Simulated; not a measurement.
# Ge: symmetry broken, then relaxed

This session takes Ge and sets out to disturb the structure and relax it again and break the symmetry and see whether a relaxation comes back.

Program: an electronic-structure code. Level of theory: DFT r2SCAN, scalar-relativistic, plane waves, PAW. These are calculated values, not measurements.

## Step 1: Starting point

Symmetry: Cmmm, No. 65, orthorhombic system. The conventional cell has a = 2.774 Å, b = 5.101 Å, c = 2.646 Å, α = 90.00°, β = 90.00°, γ = 90.00°. Ge (site symmetry mmm) has 8 Ge at 2.65 to 2.90 Å as nearest neighbours.

Coordinates:

```cif
data_structure
_symmetry_space_group_name_H-M 'P 1'
_symmetry_Int_Tables_number 1
_cell_length_a 2.9031
_cell_length_b 2.9031
_cell_length_c 2.6462
_cell_angle_alpha 90.000
_cell_angle_beta 90.000
_cell_angle_gamma 122.932
_cell_volume 18.72
loop_
_atom_site_label
_atom_site_type_symbol
_atom_site_fract_x
_atom_site_fract_y
_atom_site_fract_z
_atom_site_occupancy
Ge1 Ge 0.50000 0.50000 0.00000 1
```

It goes back to an entry of the Materials Project, which need not be the stable form.

This cell was relaxed beforehand with the same method: volume 18.72 Å³/atom, gap on the mesh none (metal).

## Step 2: The reference: the undisturbed cell on the scan's mesh

File input.yaml:

```yaml
crystal:
  lattice:
    - [1.3867709387, -2.5504887075, 0.0]
    - [1.3867709387, 2.5504887075, 0.0]
    - [0.0, 0.0, 2.6462165275]
  atoms:
    - { symbol: Ge, position: [0.5, 0.5, 0.0] }
basis:
  ecutwfc: 500
kpoints:
  mp_grid: { grid: [14, 14, 12] }
hamiltonian:
  xc: r2scan
scf:
  occupations: { method: gaussian, width: 0.15 }
output:
  forces: true
  stress: true
  eigenvalues: true
```

Started as:

```sh
dft run input.yaml --threads 1 --pin off --max-ram 2560MiB --backend cpu --events-out ev --progress --plain --runs-dir out
```

The log of the run, shortened:

```text
Warning: RAYON_NUM_THREADS=1 ignored (pool sized by the plan → 1); use --threads N
[...]
Pseudopotentials: kind: paw
Pseudopotential: Ge, paw, valence charge 14, recommended cutoff 500 eV (meta_gga), Ge.paw
Functional definition: r2SCAN
[...]
Crystal: 1 atoms, lattice volume = 18.719 Å³
Basis set: ecut = 500 eV, 465 PW (Γ), exchange–correlation on 96×96×80 points (64 copies of the dense FFT grid, shifted against one another)
Bands: 11, of which v1, the nominal top of the filled ones, is band 7 counted from 1 (6 counted from 0)
Symmetry: 8 space group operations
Space group: Cmmm (ITA 65), of the structure as read, at distance tolerance 2.7e-5 Å
k-points: 399 of 2352
[...]
SCF iter   1: F=—  HF=-4302.502296 eV  |F-HF|=—  |Δ(HF+E_count)|=         —  Δρ=6.36e-3  dr2=2.59e-3  dr2_τ=7.55e-4  ethr=1.77e-3  ⟨swp⟩=5.1  Hψ=24897  notcnv=0
[...]
SCF iter   6: F=-4302.514943 eV  HF=-4302.514943 eV  |F-HF|=1.14e-10  |Δ(HF+E_count)|=   1.75e-9  Δρ=6.38e-7  dr2=5.44e-11  dr2_τ=8.29e-13  ethr=1.30e-11  ⟨swp⟩=1.5  Hψ=13472  notcnv=0
[...]
SCF converged after 6 iterations
Free energy (F): -4302.514943 eV
[...]
E sigma→0 (E₀):  -4302.512388 eV
Entropy (-TS):   -0.005110 eV (-5.110 meV/atom)
Fermi energy:    10.972892 eV
[...]
--- Forces (eV/Å), atoms counted from 1 ---
  atom   1  Ge     0.00000000     0.00000000     0.00000000
[...]
--- Stress (GPa, compression-positive) ---
        2.597185       0.000000       0.000000
        0.000000      -1.958096       0.000000
        0.000000       0.000000      -0.531238
  P = ⅓ Tr σ = 0.0360 GPa (0.360 kbar)
--- Band table (eV; the first three rows and the last of 399) ---
  k-point 0: bands = ["-14.5262", "-14.4399", "-14.3893", "-14.2555", "-14.2390", "-2.9422", "18.4048", "18.8940", "20.2474", "21.7660", "24.6411"]
[...]
```

It took 20 s on 1 thread of Intel Xeon at 2.50GHz (Skylake/Cascade Lake), shared host; peak memory 0.45 GiB.

The reference gives a free energy of -4302.5149 eV, pressure 0.04 GPa, largest force 0.000 eV/Å and gap on the mesh none (metal).

## Step 3: Breaking the symmetry

Cell sheared at random, sigma 0.01. Displacements in the unstrained cell, with the mean shift removed:

| atom | ux (Å) | uy (Å) | uz (Å) |
| --- | --- | --- | --- |
| Ge1 | 0.000 | 0.000 | 0.000 |

Strain (xx, yy, zz, yz, xz, xy; engineering shear): (0.0013, 0.0026, -0.0039, -0.0049, -0.0259, 0.0044).

## Step 4: Single point of the disturbed structure

File input.yaml:

```yaml
crystal:
  lattice:
    - [1.3829276484, -2.554026068, -0.011648052]
    - [1.3942014163, 2.560155926, -0.0242194886]
    - [-0.0342209647, -0.0065216409, 2.6359439236]
  atoms:
    - { symbol: Ge, position: [0.5, 0.5, 0.0] }
basis:
  ecutwfc: 500
kpoints:
  mp_grid: { grid: [14, 14, 12] }
hamiltonian:
  xc: r2scan
scf:
  occupations: { method: gaussian, width: 0.15 }
output:
  forces: true
  stress: true
  eigenvalues: true
  write_density: true
  write_potential: true
  elf: true
  volumetric_format: npy
```

Started as:

```sh
dft run input.yaml --threads 1 --pin off --max-ram 2560MiB --backend cpu --events-out ev --progress --plain --runs-dir out
```

The log of the run:

```text
Warning: RAYON_NUM_THREADS=1 ignored (pool sized by the plan → 1); use --threads N
Engine: dft, x86_64-unknown-linux-gnu
[... 3 set-up lines as earlier in the session ...]
  parameter k0 = 0.174
  parameter k1 = 0.065
  parameter a1 = 4.9479
  exchange = r2scan_x(k0 = k0, k1 = k1, a1 = a1)
  correlation = r2scan_c
Crystal: 1 atoms, lattice volume = 18.715 Å³
Basis set: ecut = 500 eV, 465 PW (Γ), exchange–correlation on 96×96×80 points (64 copies of the dense FFT grid, shifted against one another)
Bands: 11, of which v1, the nominal top of the filled ones, is band 7 counted from 1 (6 counted from 0)
Symmetry: 2 space group operations
Space group: P-1 (ITA 2), of the structure as read, at distance tolerance 2.7e-5 Å
k-points: 1180 of 2352
Non-local potential: Ge, projectors of the file, l = 0: 2, l = 1: 2, l = 2: 3, l = 3: 1
PAW form: soft (Blöchl's): semilocal exchange-correlation on the pseudo side does not see the compensation charge
PAW frozen core: Ge, regenerated for the run's functional (the file was generated under x = pbe(κ = 0.804, μ = 0.2195149727645171), c = pbe(β = 0.06672455060314922))
PAW one-centre angular grid: Ge, 590 points (default); XC on 160 Gauss nodes
Initial density: superposition of atomic densities (neutral atoms: chi_scale 0, normalization atom), corrected by the library's trained network
Initial wavefunctions: pseudopotential atomic-orbital guess
Functional: x = r2scan, c = r2scan; τ floored in thin density (d = 2e-4 eV/Å³)
SCF iter   1: F=—  HF=-4302.499575 eV  |F-HF|=—  |Δ(HF+E_count)|=         —  Δρ=6.35e-3  dr2=2.60e-3  dr2_τ=7.61e-4  ethr=1.77e-3  ⟨swp⟩=5.1  Hψ=73566  notcnv=0
preconditioner: auto → none  [metal: Δε(μ)=0.002 eV  Ē_g=28.493 eV  σ=0.150 eV  W_gap=0.01  n_scr=8 (ndim 8)  ℏωp=32.1 eV  f_vac=0.000  D(μ)=0.42/eV (n_scr^D=0)  sad-step TF]
SCF iter   2: F=—  HF=-4302.512035 eV  |F-HF|=—  |Δ(HF+E_count)|=   1.25e-2  Δρ=2.37e-3  dr2=5.18e-4  dr2_τ=9.79e-6  ethr=1.85e-5  ⟨swp⟩=2.0  Hψ=35266  notcnv=0  defer=134
SCF iter   3: F=—  HF=-4302.512265 eV  |F-HF|=—  |Δ(HF+E_count)|=   2.30e-4  Δρ=1.17e-3  dr2=1.21e-4  dr2_τ=1.82e-6  ethr=3.70e-6  ⟨swp⟩=1.1  Hψ=13194  notcnv=0  defer=134
SCF iter   4: F=—  HF=-4302.512327 eV  |F-HF|=—  |Δ(HF+E_count)|=   6.13e-5  Δρ=5.00e-5  dr2=2.36e-7  dr2_τ=1.11e-8  ethr=8.67e-7  ⟨swp⟩=2.0  Hψ=15220  notcnv=0  defer=134
SCF iter   5: F=—  HF=-4302.512326 eV  |F-HF|=—  |Δ(HF+E_count)|=   2.98e-7  Δρ=5.38e-6  dr2=2.23e-9  dr2_τ=9.44e-11  ethr=1.69e-9  ⟨swp⟩=2.0  Hψ=21145  notcnv=0  defer=134
SCF iter   6: F=-4302.512326 eV  HF=-4302.512326 eV  |F-HF|=1.15e-10  |Δ(HF+E_count)|=   1.82e-9  Δρ=6.98e-7  dr2=6.45e-11  dr2_τ=9.18e-13  ethr=1.59e-11  ⟨swp⟩=4.5  Hψ=59902  notcnv=0
SCF 1 converged in 6 iterations: F = -4302.512326 eV  dr2 = 6.45e-11
SCF converged after 6 iterations
Free energy (F): -4302.512326 eV
Harris-Foulkes:  -4302.512326 eV  (|F-HF|=1.15e-10)
Internal energy: -4302.507530 eV  (E = F + TS)
E sigma→0 (E₀):  -4302.509928 eV
Entropy (-TS):   -0.004797 eV (-4.797 meV/atom)
Fermi energy:    10.983852 eV
--- Per-component energies (eV) ---
  E_band       = -122.237868
  E_kinetic    = 110.417710
  E_local      = -2152.521361  (includes V_loc(G=0)·N_el)
  E_nonlocal   = 417.692592
  E_hartree    = 943.680138
  E_xc         = -69.100815
  E_vxc        = -68.063505  (∫ρ·V_xc dr)
  E_paw        = -2031.681952  (= ΣΔE_a)
  E_vpaw       = -321.036342  (= ΣTr[D̂ρ^β])
  E_aug_tail   = 0.000016  (compensation charges beyond the density's cutoff)
  E_vtau       = 3.912922  (kinetic-family band-sum trace: ∫τ·v_τ [+ j·A + Jᵃ·Aᵃ] dr)
  E_ewald      = -1519.908092
  E_core_change = -1.085766  (= ΣΔE_core)
  E_smearing   = -0.004797  (= −TS)
  E_closure    = 0.000000  (closes the sum)
  Σ components = -4302.512326   (vs F -4302.512326, Δ=0.00e0)
--- Forces (eV/Å), atoms counted from 1 ---
  atom   1  Ge     0.00000000     0.00000000     0.00000000
  max |Σ_I F_I| component: 0.00e0 eV/Å
--- Stress (GPa, compression-positive) ---
        2.665811       0.004433       1.593469
        0.004433      -2.278789       0.263589
        1.593469       0.263589       0.012811
  P = ⅓ Tr σ = 0.1333 GPa (1.333 kbar)
--- Band table (eV; the first three rows and the last of 1180) ---
  k-point 0: bands = ["-14.5259", "-14.4356", "-14.3845", "-14.2510", "-14.2344", "-2.9395", "18.5768", "18.7868", "20.1717", "21.8525", "24.5644"]
  k-point 1: bands = ["-14.5089", "-14.4345", "-14.3837", "-14.2571", "-14.2402", "-2.7869", "16.4678", "18.9368", "20.3181", "23.6099", "24.9391"]
  k-point 2: bands = ["-14.4634", "-14.4310", "-14.3815", "-14.2736", "-14.2562", "-2.3298", "13.4248", "19.3809", "20.7597", "24.6976", "26.2729"]
  k-point 1179: bands = ["-14.4528", "-14.4212", "-14.3358", "-14.2704", "-14.1668", "6.5875", "8.2771", "8.3936", "14.6403", "19.6480", "25.0594"]
```

Run time: 75 s. Hardware: 1 thread of Intel Xeon at 2.50GHz (Skylake/Cascade Lake), shared host; peak memory 0.62 GiB.

Density in a lattice plane of the grid's cell (edges 2.90 and 2.64 Å, at 0.500 of the third edge), which holds Ge.

Ten even steps from '0' (0.08 e/Å³) to '9' (45.81 e/Å³):
```
000000000246764200000000
000000000123432100000000
000000000011111000000000
000000000000000000000000
000000000000000000000000
000000000000000000000000
000000000000000000000000
000000000000000000000000
000000000000000000000000
000000000000000000000000
000000000000000000000000
000000000000000000000000
000000000000000000000000
000000000000000000000000
000000000011111000000000
000000000123432100000000
000000000246764200000000
000000001359995310000000
```
Columns run along the first of these edges and rows up along the second, over one cell in 24 and 18 even steps from the bottom left corner. Atoms in the plane (fractional): Ge at (0.50, 1.00).

ELF in the same plane.

Values, 10 rows by 12 columns:
```
0.42 0.44 0.41 0.35 0.19 0.06 0.03 0.06 0.19 0.35 0.41 0.44
0.33 0.39 0.41 0.39 0.33 0.23 0.18 0.23 0.34 0.39 0.41 0.38
0.21 0.28 0.39 0.44 0.44 0.43 0.42 0.43 0.44 0.44 0.39 0.28
0.11 0.17 0.32 0.47 0.54 0.57 0.57 0.57 0.54 0.46 0.32 0.17
0.08 0.13 0.26 0.44 0.59 0.67 0.69 0.67 0.59 0.44 0.26 0.13
0.11 0.17 0.32 0.46 0.54 0.57 0.57 0.57 0.54 0.47 0.32 0.17
0.21 0.28 0.39 0.44 0.44 0.43 0.42 0.43 0.44 0.44 0.39 0.28
0.33 0.38 0.41 0.39 0.34 0.23 0.18 0.23 0.33 0.39 0.41 0.39
0.42 0.44 0.41 0.35 0.19 0.06 0.03 0.06 0.19 0.35 0.41 0.44
0.44 0.46 0.41 0.31 0.14 0.03 0.11 0.03 0.14 0.31 0.41 0.46
```
Columns run along the first of these edges and rows up along the second, over one cell in 12 and 10 even steps from the bottom left corner. Atoms in the plane (fractional): Ge at (0.50, 1.00).

Both are smooth fields of the valence electrons: close to the nuclei they are not physical.

The highest ELF values outside the cores: 0.69 on the Ge–Ge line, 1.3 Å from Ge.

[end of part 1 of 2]
